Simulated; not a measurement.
**The cluster Ag₃Te₄+: reading failed and doubtful runs**

2 inputs were typed for the cluster Ag₃Te₄+. Each is run as it stands; the log then has to tell whether the result can be used.

The runs use an electronic-structure code, Gaussian basis; the settings change from run to run.

6 further runs of the same task are left out: 4 that didn't finish, 2 set aside as unsound or not needed. Runs told in other sessions of the task aren't counted.

## Step 1: The molecule

An earlier PBE-D4/def2-SVP relaxation fixed the geometry. Ag, Te take a core potential in def2 sets; no spin-orbit term is included.

7 atoms, charge 1, spin multiplicity 1.

Atoms are counted from 1 here; the program's logs count them from 0.

Bond lengths: Ag1–Te5 2.829 Å, Ag1–Te7 2.763 Å, Ag2–Te4 2.764 Å, Ag2–Te6 2.829 Å, Ag3–Te4 2.730 Å, Ag3–Te7 2.730 Å, Te4–Te5 2.842 Å, Te5–Te6 2.867 Å, Te6–Te7 2.842 Å. Angles: Te5–Ag1–Te7 101.9°, Te4–Ag2–Te6 101.9°, Te4–Ag3–Te7 127.0°, Ag2–Te4–Ag3 68.3°, Ag2–Te4–Te5 75.9°, Ag3–Te4–Te5 86.8°, Ag1–Te5–Te4 91.6°, Ag1–Te5–Te6 74.6°, Te4–Te5–Te6 99.0°, Ag2–Te6–Te5 74.6°, Ag2–Te6–Te7 91.7°, Te5–Te6–Te7 99.0°, Ag1–Te7–Ag3 68.3°, Ag1–Te7–Te6 75.9°, Ag3–Te7–Te6 86.8°.

## Step 2: Try 1

in.yaml reads:

```yaml
crystal:
  periodic: [false, false, false]
  atoms:
    - {symbol: Ag, position_ang: [-1.481006, -1.652290, -0.403439]}
    - {symbol: Ag, position_ang: [1.559358, 1.759880, 0.322022]}
    - {symbol: Ag, position_ang: [0.392454, -0.733215, 1.728643]}
    - {symbol: Te, position_ang: [2.347558, -0.891317, -0.136168]}
    - {symbol: Te, position_ang: [0.396442, -0.433973, -2.061472]}
    - {symbol: Te, position_ang: [-1.019864, 1.714618, -0.828669]}
    - {symbol: Te, position_ang: [-2.064014, 0.314281, 1.408965]}
basis:
  gaussian: {orbitals: def2-TZVPP, fitting: {mean_field: cc-pVTZ-jkfit}}
total_charge: 1
magnetization: {spin_polarized: true, initial_magnetization: 0}
hamiltonian: {xc: {name: wPBEh}}
scf: {omitted_lower_state_checks: [starts]}
output: {forces: true}
```

The run is started by

```bash
$ dft run in.yaml --threads 4 --pin off --events-out ev --progress --plain --max-ram 4787MiB
```

Output:

```text
Functional definition: wPBEh
  name "wPBEh"
  cite "Heyd, Scuseria & Ernzerhof, J. Chem. Phys. 118, 8207 (2003) doi:10.1063/1.1564060"
  cite "Krukau, Vydrov, Izmaylov & Scuseria, J. Chem. Phys. 125, 224106 (2006) doi:10.1063/1.2404663"
  cite "Heyd & Scuseria, J. Chem. Phys. 120, 7274 (2004) doi:10.1063/1.1668634"
  cite "Ernzerhof & Perdew, J. Chem. Phys. 109, 3313 (1998) doi:10.1063/1.476928"
  cite "Perdew, Burke & Ernzerhof, Phys. Rev. Lett. 77, 3865 (1996) doi:10.1103/PhysRevLett.77.3865"
  parent pbe
  parameter a = 0.25
  parameter omega = 0.11/bohr
  exchange = wpbe_x - a*pbe_x_sr(omega) + a*exact_x_sr(omega)
  correlation = pbe_c
these checks for a lower state are left out or cut short: starts
Error: <dir> the basis set cc-pVTZ-JKFIT has no functions for Ag
```

Run time: 0.15 s. Hardware: 4 threads of Arm Neoverse V1, shared host.

What is wrong: The program refused the input. The fitting set named has no entry for an element of this molecule. Cure: leave the fitting key out, or name a set that covers all elements and suits the basis. Its coordinates are also moved off the relaxed structure.

## Step 3: Try 2

in.yaml reads:

```yaml
crystal:
  periodic: [false, false, false]
  atoms:
    - {symbol: Ag, position_ang: [-1.573704, -1.683645, -0.444097]}
    - {symbol: Ag, position_ang: [1.545905, 1.736762, 0.320816]}
    - {symbol: Ag, position_ang: [0.393320, -0.747985, 1.739805]}
    - {symbol: Te, position_ang: [2.395206, -0.857169, -0.112628]}
    - {symbol: Te, position_ang: [0.381250, -0.452991, -2.077257]}
    - {symbol: Te, position_ang: [-1.038465, 1.702610, -0.829622]}
    - {symbol: Te, position_ang: [-2.103522, 0.302408, 1.402982]}
basis:
  gaussian: {orbitals: def2-mTZVPP}
total_charge: 1
hamiltonian: {xc: {name: HF}}
correlation: {active_space: {window: {electrons: 6, orbitals: 2}}}
output: {forces: true}
```

The command is unchanged.

Output:

```text
Functional definition: HF
  name "HF"
  cite "Fock, Z. Phys. 61, 126 (1930) doi:10.1007/BF01340294"
  parent pbe
  exchange = exact_x
  correlation = 0
2822 factors; integrals over basis functions are off by at most 6.3e-5 eV
mean field evaluation 1: about -40976.2010 eV, gradient 7.7e1 eV
mean field evaluation 2: about -40977.3718 eV, gradient 7.7e1 eV
mean field evaluation 4: about -40990.0458 eV, gradient 5.0e0 eV
mean field evaluation 8: about -40990.3261 eV, gradient 1.2e0 eV
mean field evaluation 16: about -40990.3341 eV, gradient 3.2e-6 eV
mean field -40990.33412331 eV, -1506.3669947854 hartree, gradient 3.2e-6 eV, S^2 0.000000; 1 other end points of the search recorded, 0 dependent functions left out
reference -40990.33412331 eV, -1506.3669947854 hartree; 76, 76 occupied and 167, 167 virtual orbitals, 2822 factors
Error: 6 electrons in 2 orbitals form no window around the highest filled level of the reference
```

It took 13 s on 4 threads of Arm Neoverse V1, shared host; peak memory 1.3 GiB.

**Diagnosis.** The run stopped with an error. The active space doesn't fit the electrons. Cure: choose a window whose electrons and orbitals fit the reference.

## Step 4: How the tries ended

| try | level | ended | cause | time |
| --- | --- | --- | --- | --- |
| 1 | wPBEh/def2-TZVPP | refused | the fitting set named has no entry for an element of this molecule | 0.15 s |
| 2 | HF/def2-mTZVPP | stopped by an error | the active space doesn't fit the electrons | 13 s |

**Reading.** 1 refused, 1 stopped by an error. A refusal costs next to no computing time.
